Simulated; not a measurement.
# CH₃Ge (doublet): correlated methods under varied settings at a displaced geometry (v1)

What do other methods and options give for CH₃Ge (doublet) at this geometry, and how long do they take?

Method: the settings change from run to run; program: unnamed code, Gaussian basis.

16 further runs of the same task are left out: 4 that didn't finish, 12 set aside as unsound or not needed.

## 1. What is computed

The geometry is a PBE0/def2-TZVP stationary point (not a proven minimum) with its atoms shifted at random (size 0.040 Å). No spin-orbit coupling is included. The filled d shell of Ge may be among the frozen orbitals whatever the setting's name suggests; the logs give the count.

5 atoms, charge 0, spin multiplicity 2.

Atoms are counted from 1 here; the program's logs count them from 0.

Bond lengths: Ge1–C2 1.897 Å, Ge1–H3 1.545 Å, C2–H4 1.122 Å, C2–H5 1.125 Å. Angles: C2–Ge1–H3 97.0°, Ge1–C2–H4 120.6°, Ge1–C2–H5 125.1°, H4–C2–H5 108.8°.

## 2. CASSCF(3,2)/cc-pVDZ

The input, in.yaml:

```yaml
crystal:
  periodic: [false, false, false]
  atoms:
    - {symbol: Ge, position_ang: [-0.009440, 0.034132, 0.313703]}
    - {symbol: C, position_ang: [0.050980, -0.076691, -1.579035]}
    - {symbol: H, position_ang: [0.399281, -1.427439, 0.601943]}
    - {symbol: H, position_ang: [-0.455193, -0.921390, -2.117751]}
    - {symbol: H, position_ang: [0.128759, 0.802903, -2.276161]}
basis:
  gaussian: {orbitals: cc-pVDZ}
magnetization: {spin_polarized: false, initial_magnetization: 1}
correlation: {active_space: {window: {electrons: 3, orbitals: 2}}}
scf: {lower_state_search: light}
```

Started as:

```bash
$ dft run in.yaml --threads 1 --pin off --events-out ev --progress --plain --max-ram 2393MiB
```

The log of the run:

```text
Functional definition: HF
  name "HF"
  cite "Fock, Z. Phys. 61, 126 (1930) doi:10.1007/BF01340294"
  parent pbe
  exchange = exact_x
  correlation = 0
589 factors; integrals over basis functions are off by at most 1.1e-3 eV
mean field evaluation 1: about -57545.3836 eV, gradient 2.3e1 eV
mean field evaluation 2: about -57545.3855 eV, gradient 2.3e1 eV
mean field evaluation 4: about -57547.6872 eV, gradient 2.5e0 eV
mean field evaluation 8: about -57548.1461 eV, gradient 5.9e-1 eV
mean field evaluation 16: about -57548.1663 eV, gradient 3.7e-6 eV
mean field -57548.16633447 eV, -2114.8561052436 hartree, gradient 3.7e-6 eV, S^2 0.750000; 2 other end points of the search recorded, 0 dependent functions left out
reference -57548.16633447 eV, -2114.8561052436 hartree; 21, 20 occupied and 35, 36 virtual orbitals, 589 factors
state -57548.16633447 eV, -2114.8561052436 hartree
Total energy: -57548.16633447 eV, -2114.8561052436 hartree
```

It took 3.6 s on 1 thread of Arm Neoverse N1, shared host.

From the report: 2 determinants; active occupations 2.00, 1.00. With so small a space the active step adds no correlation: the energy is the mean field's.

## 3. HF/cc-pVDZ

in.yaml: that of step 2 with these lines changed.

```diff
@@ -11,3 +11,4 @@
 magnetization: {spin_polarized: false, initial_magnetization: 1}
-correlation: {active_space: {window: {electrons: 3, orbitals: 2}}}
+hamiltonian: {xc: hf}
 scf: {lower_state_search: light}
+output: {orbitals: {seedname: orbitals}}
```

Same command.

The log of the run:

```text
Functional definition: HF
  name "HF"
  cite "Fock, Z. Phys. 61, 126 (1930) doi:10.1007/BF01340294"
  parent pbe
  exchange = exact_x
  correlation = 0
589 factors; integrals over basis functions are off by at most 1.1e-3 eV
mean field evaluation 1: about -57545.3836 eV, gradient 2.3e1 eV
mean field evaluation 2: about -57545.3855 eV, gradient 2.3e1 eV
mean field evaluation 4: about -57547.6872 eV, gradient 2.5e0 eV
mean field evaluation 8: about -57548.1461 eV, gradient 5.9e-1 eV
mean field evaluation 16: about -57548.1663 eV, gradient 1.3e-5 eV
mean field evaluation 32: about -57543.7198 eV, gradient 2.3e1 eV
mean field -57548.16633447 eV, -2114.8561052436 hartree, gradient 1.3e-5 eV, S^2 0.750000; 0 other end points of the search recorded, 0 dependent functions left out
reference -57548.16633447 eV, -2114.8561052436 hartree; 21, 20 occupied and 35, 36 virtual orbitals, 589 factors
Total energy: -57548.16633447 eV, -2114.8561052436 hartree
```

Wall time 1.5 s (1 thread of Arm Neoverse N1, shared host).

## 4. MP2 on ROHF/cc-pVDZ

in.yaml: that of step 3 with these lines changed.

```diff
@@ -11,4 +11,2 @@
 magnetization: {spin_polarized: false, initial_magnetization: 1}
-hamiltonian: {xc: hf}
-scf: {lower_state_search: light}
-output: {orbitals: {seedname: orbitals}}
+correlation: {method: mp2, electrons: outside_noble_gas}
```

Launched as before.

The log of the run, cut to the lines that bear on the results:

```text
Functional definition: HF
  name "HF"
  cite "Fock, Z. Phys. 61, 126 (1930) doi:10.1007/BF01340294"
  parent pbe
[...]
589 factors; integrals over basis functions are off by at most 1.1e-3 eV
[...]
mean field -57548.16633447 eV, -2114.8561052436 hartree, gradient 3.7e-6 eV, S^2 0.750000; 2 other end points of the search recorded, 0 dependent functions left out
[...]
15 core orbitals not correlated: weight in the atoms' cores, before any rotation towards them, 0.999 or more for the frozen orbitals, at most 0.001 for the correlated occupied ones
reference -57548.16633447 eV, -2114.8561052436 hartree; 6, 5 occupied and 35, 36 virtual orbitals, 589 factors
second order -5.38382596 eV of doubles, -0.06523537 eV of singles
Total energy: -57553.61539580 eV, -2115.0563545539 hartree
```

Run time: 3 s. Hardware: 1 thread of Arm Neoverse N1, shared host.

## 5. NEVPT2(1,3)/cc-pVDZ

in.yaml: that of step 4 with these lines changed.

```diff
@@ -11,2 +11,3 @@
 magnetization: {spin_polarized: false, initial_magnetization: 1}
-correlation: {method: mp2, electrons: outside_noble_gas}
+hamiltonian: {pseudopotentials: {relativity: scalar}}
+correlation: {method: sc_nevpt2, electrons: outside_noble_gas, active_space: {window: {electrons: 1, orbitals: 3}}}
```

Launched as before.

The log of the run, cut to the lines that bear on the results:

```text
Functional definition: HF
  name "HF"
  cite "Fock, Z. Phys. 61, 126 (1930) doi:10.1007/BF01340294"
  parent pbe
[...]
589 factors; integrals over basis functions are off by at most 1.1e-3 eV
[...]
mean field -58014.32025275 eV, -2131.9869457698 hartree, gradient 1.9e-6 eV, S^2 0.750000; 2 other end points of the search recorded, 0 dependent functions left out
reference -58014.32025275 eV, -2131.9869457698 hartree; 21, 20 occupied and 35, 36 virtual orbitals, 589 factors
state -58014.32025275 eV, -2131.9869457698 hartree
state -58014.32025275 eV, -2131.9869457698 hartree; corrected -58019.78296308 eV, -2132.1876966718 hartree
WARN: 2 active orbitals are nearly empty or full. The corrections depend on them more than the energy does, and are more stable in an active space without them
Total energy: -58019.78296308 eV, -2132.1876966718 hartree
Relativity: scalar
```

Run time: 6.5 s. Hardware: 1 thread of Arm Neoverse N1, shared host.

From the report: 3 determinants; active occupations 1.00, 0.00, 0.00. The report marks this result as in doubt.

## 6. CCSD on UHF/cc-pVDZ

in.yaml: that of step 5 with these lines changed.

```diff
@@ -10,4 +10,4 @@
   gaussian: {orbitals: cc-pVDZ}
-magnetization: {spin_polarized: false, initial_magnetization: 1}
-hamiltonian: {pseudopotentials: {relativity: scalar}}
-correlation: {method: sc_nevpt2, electrons: outside_noble_gas, active_space: {window: {electrons: 1, orbitals: 3}}}
+magnetization: {spin_polarized: true, initial_magnetization: 1}
+correlation: {method: ccsd, electrons: outside_noble_gas}
+output: {forces: true}
```

Launched as before.

The log of the run, cut to the lines that bear on the results:

```text
Functional definition: HF
  name "HF"
  cite "Fock, Z. Phys. 61, 126 (1930) doi:10.1007/BF01340294"
  parent pbe
[...]
589 factors; integrals over basis functions are off by at most 1.1e-3 eV
[...]
mean field -57548.47140044 eV, -2114.8673162113 hartree, gradient 1.7e-6 eV, S^2 1.057457; 5 other end points of the search recorded, 0 dependent functions left out
determinant -57548.47140044 eV, -2114.8673162113 hartree, with singles and doubles -57554.75132403 eV, -2115.0980991466 hartree
determinant -57547.82734951 eV, -2114.8436477760 hartree, with singles and doubles -57554.28764825 eV, -2115.0810593760 hartree
determinant -57547.51427747 eV, -2114.8321425908 hartree, with singles and doubles -57554.57087602 eV, -2115.0914678044 hartree
determinant -57546.99825961 eV, -2114.8131792844 hartree, with singles and doubles -57553.24024440 eV, -2115.0425679944 hartree
[...]
reference -57548.47140044 eV, -2114.8673162113 hartree; 6, 5 occupied and 35, 36 virtual orbitals, 589 factors
second order -5.16800459 eV of doubles, -0.00000000 eV of singles
cycle   1  -6.29323943 eV  change   -1.4e-7 eV  update   2.5e-6
[...]
cycle   3  -6.29323821 eV  change    7.2e-7 eV  update   9.7e-7
[...]
Total energy: -57554.76463865 eV, -2115.0985884498 hartree
Atom 0 at    -0.009440     0.034132     0.313703 Å, force    -0.086129     0.611701     0.194544 eV/Å
Atom 1 at     0.050980    -0.076691    -1.579035 Å, force    -0.491808     0.262036    -1.401858 eV/Å
Atom 2 at     0.399281    -1.427439     0.601943 Å, force     0.146931    -0.667711     0.230205 eV/Å
Atom 3 at    -0.455193    -0.921390    -2.117751 Å, force     0.340375     0.223064     0.399923 eV/Å
Atom 4 at     0.128759     0.802903    -2.276161 Å, force     0.090631    -0.429090     0.577186 eV/Å
Dipole moment:    -0.030523    -0.007001    -0.128949 e Å
```

It took 20 s on 1 thread of Arm Neoverse N1, shared host.

From the report: ⟨S²⟩ of the determinant 1.057 (pure doublet: 0.75); correlation -6.2932 eV; T1 0.048; largest double amplitude 0.11.

## 7. MP2 on ROHF/cc-pVDZ

in.yaml: that of step 6 with these lines changed.

```diff
@@ -10,4 +10,4 @@
   gaussian: {orbitals: cc-pVDZ}
-magnetization: {spin_polarized: true, initial_magnetization: 1}
-correlation: {method: ccsd, electrons: outside_noble_gas}
+magnetization: {spin_polarized: false, initial_magnetization: 1}
+correlation: {method: mp2, electrons: outside_noble_gas}
 output: {forces: true}
```

Launched as before.

The log of the run, cut to the lines that bear on the results:

```text
Functional definition: HF
  name "HF"
  cite "Fock, Z. Phys. 61, 126 (1930) doi:10.1007/BF01340294"
  parent pbe
[...]
589 factors; integrals over basis functions are off by at most 1.1e-3 eV
[...]
mean field -57548.16633447 eV, -2114.8561052436 hartree, gradient 3.7e-6 eV, S^2 0.750000; 2 other end points of the search recorded, 0 dependent functions left out
[...]
15 core orbitals not correlated: weight in the atoms' cores, before any rotation towards them, 0.999 or more for the frozen orbitals, at most 0.001 for the correlated occupied ones
reference -57548.16633447 eV, -2114.8561052436 hartree; 6, 5 occupied and 35, 36 virtual orbitals, 589 factors
second order -5.38382596 eV of doubles, -0.06523537 eV of singles
[...]
Total energy: -57553.61539580 eV, -2115.0563545539 hartree
Atom 0 at    -0.009440     0.034132     0.313703 Å, force    -0.075387     0.881732     0.846100 eV/Å
Atom 1 at     0.050980    -0.076691    -1.579035 Å, force    -0.677633     0.091940    -1.901127 eV/Å
Atom 2 at     0.399281    -1.427439     0.601943 Å, force     0.148047    -0.725645     0.044268 eV/Å
Atom 3 at    -0.455193    -0.921390    -2.117751 Å, force     0.471203     0.279786     0.359295 eV/Å
Atom 4 at     0.128759     0.802903    -2.276161 Å, force     0.133769    -0.527814     0.651464 eV/Å
Dipole moment:    -0.031752    -0.038225    -0.205335 e Å
```

Wall time 4.5 s (1 thread of Arm Neoverse N1, shared host).

## 8. All runs side by side

 † marks a result that the program doubts.

| level | correlated | functions | energy (eV) | time |
| --- | --- | --- | --- | --- |
| CASSCF(3,2)/cc-pVDZ |  | 56 | -57548.1663 | 3.6 s |
| HF/cc-pVDZ |  | 56 | -57548.1663 | 1.5 s |
| MP2 on ROHF/cc-pVDZ | outside noble gas | 56 | -57553.6154 | 3 s |
| NEVPT2(1,3)/cc-pVDZ (relativity set) † | outside noble gas | 56 | -58019.7830 | 6.5 s |
| CCSD on UHF/cc-pVDZ | outside noble gas | 56 | -57554.7646 | 20 s |
| MP2 on ROHF/cc-pVDZ | outside noble gas | 56 | -57553.6154 | 4.5 s |

## 9. Results

```
quantity                      value
    runs                          6
quickest          HF/cc-pVDZ, 1.5 s
 slowest  CCSD on UHF/cc-pVDZ, 20 s
```

**Reading.** Total energies in different bases, with other cores or another treatment of relativity can't be set against each other. CCSD on UHF/cc-pVDZ took 13 times as long as HF/cc-pVDZ; the jobs differ in more than the method.
